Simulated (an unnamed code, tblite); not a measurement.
# PbS with GFN1-xTB from a Python script

These are simulated results from tblite 0.8.0, not measurements. The cell began as a database structure and was relaxed with r2SCAN+rVV10 in plane waves (unnamed code). All runs are without spin polarisation.

Space group I4/mmm (No. 139), tetragonal; conventional cell a = 4.198 Å, c = 5.955 Å, 26.24 Å³ an atom. Pb has 6 S at 2.97–2.98 Å; S has 6 Pb at 2.97–2.98 Å.


Input script:

```python
import json
from ase import Atoms
from ase.build import make_supercell
from ase.units import Bohr, GPa, Hartree
from tblite.interface import Calculator

atoms = Atoms(['Pb', 'Pb', 'Pb', 'Pb', 'S', 'S', 'S', 'S'],
              cell=[[8.39690621, 0.0, 0.0], [0.0, 4.19853781, 0.0], [0.0, 0.0, 5.95490339]],
              scaled_positions=[[0.124837459, 0.75, 0.750160172], [0.624837459, 0.75, 0.749839828], [0.875162541, 0.25, 0.249839828], [0.375162541, 0.25, 0.250160172], [0.875333049, 0.25, 0.750217327], [0.375333049, 0.25, 0.749782673], [0.124666951, 0.75, 0.249782673], [0.624666951, 0.75, 0.250217327]],
              pbc=True)
cluster = make_supercell(atoms, [[1, 0, 0], [0, 2, 0], [0, 0, 2]])
calc = Calculator('GFN1-xTB', cluster.numbers, cluster.positions / Bohr, lattice=cluster.cell[:] / Bohr, periodic=cluster.pbc)
calc.set('temperature', 0.02 / Hartree)
calc.set('max-iter', 150)
res = calc.singlepoint()
levels = res.get('orbital-energies') * Hartree
nv = round(res.get('orbital-occupations').sum() / 2)
cells = len(cluster) // len(atoms)
out = {'energy_per_cell': res.get('energy') * Hartree / cells, 'homo': levels[nv - 1], 'lumo': levels[nv],
       'stress': (-res.get('virial') * Hartree / cluster.get_volume() / GPa).tolist(), 'charges': res.get('charges')[:len(atoms)].tolist(), 'electrons': 2 * nv / cells}
json.dump(out, open('results.json', 'w'))
for key, value in out.items():
    print(key, value)
```

Command: `python run.py`.

The log:

```
------------------------------------------------------------
  cycle        total energy    energy error   density error
------------------------------------------------------------
      1     -80.76282045621  -8.0511296E+01   9.5099635E-01
      2     -80.30664157601   4.5617888E-01   8.7416478E-01
      3     -85.19858520981  -4.8919436E+00   3.9320315E-01
      4     -86.01011469668  -8.1152949E-01   1.7025219E-01
      5     -86.16501477886  -1.5490008E-01   7.7475822E-02
      6     -85.49730267204   6.6771211E-01   3.0891024E-01
      7     -85.71149139850  -2.1418873E-01   2.5207704E-01
      8     -86.00821563460  -2.9672424E-01   1.6609959E-01
      9     -86.00815185597   6.3778628E-05   1.6590599E-01
     10     -86.20636139045  -1.9820953E-01   8.0149458E-03
     11     -86.19119412379   1.5167267E-02   4.4104427E-02
     12     -86.16688526834   2.4308855E-02   7.1057417E-02
     13     -86.15061434550   1.6270923E-02   8.3699793E-02
     14     -86.16452222402  -1.3907879E-02   7.3188642E-02
     15     -86.19036689720  -2.5844673E-02   4.5287506E-02
     16     -86.19802401506  -7.6571179E-03   3.3232359E-02
     17     -86.20386495351  -5.8409384E-03   1.9215821E-02
     18     -86.20587824425  -2.0132907E-03   1.0874721E-02
     19     -86.20665591666  -7.7767241E-04   4.5708690E-03
     20     -86.20681708025  -1.6116358E-04   8.6087796E-04
     21     -86.20680982958   7.2506692E-06   1.2891755E-03
     22     -86.20682273763  -1.2908053E-05   2.1902908E-04
     23     -86.20682251891   2.1871865E-07   2.7433670E-04
     24     -86.20682308233  -5.6341742E-07   7.0140281E-05
     25     -86.20682311800  -3.5672144E-08   2.1737674E-05
     26     -86.20682312129  -3.2904808E-09   7.7628847E-06
------------------------------------------------------------

energy_per_cell -586.4517854719514
homo -10.613428363399732
lumo -10.584419030965417
stress [[-4.468530266643405, -4.4576388598850435e-06, -1.003327444098336e-05], [-4.457638860160585e-06, -4.465071118197503, 1.1164131612904608e-05], [-1.0033274440959594e-05, 1.11641316129378e-05, -10.200933835879091]]
charges [0.4362872701435454, 0.4362754046883144, 0.43632039633128583, 0.4363087977141493, -0.43629433891774116, -0.43629389963220655, -0.4363015040881648, -0.43630104286901716]
electrons 40.0
```

The cycle table is in hartree for the whole cluster, and the lines after it are in eV (the energy for one cell). The printed stress is in GPa and positive in compression, and the pressure is its mean diagonal.

GFN1-xTB gives a level spacing of 0.03 eV, too small to call a gap. On the same cell, plane-wave PBE (unnamed code, 4×6×4 k points and the special points) gives a gap of 0.38 eV and r2SCAN a gap of 0.63 eV; on shared hosts these took about 27 and 67 core-seconds on the 8-atom cell. Spin-orbit coupling, left out in all these runs, can cut or reorder the gap by tenths of an eV, up to about 1 eV with Pb or Bi.

The same script was run on cells scaled at fixed shape and fractional coordinates:

```csv
volume (Å³/atom),energy (meV/atom),"pressure (GPa, positive in compression)",gap (eV)
23.09,-9.4,6.84,0.00
24.67,-37.0,-0.82,0.02
26.24,0.0,-6.38,0.03
27.82,82.9,-10.20,0.04
29.39,192.2,-11.33,0.05
```


xTB was fitted mostly to molecules, and a small cluster samples few k points, so gaps, pressures and kinks along a curve can be far from a solid's.

Spin-orbit coupling is left out; in compounds of Pb, Bi, Tl or Hg it can lower a gap by up to about 1 eV, split its edges or invert the bands.
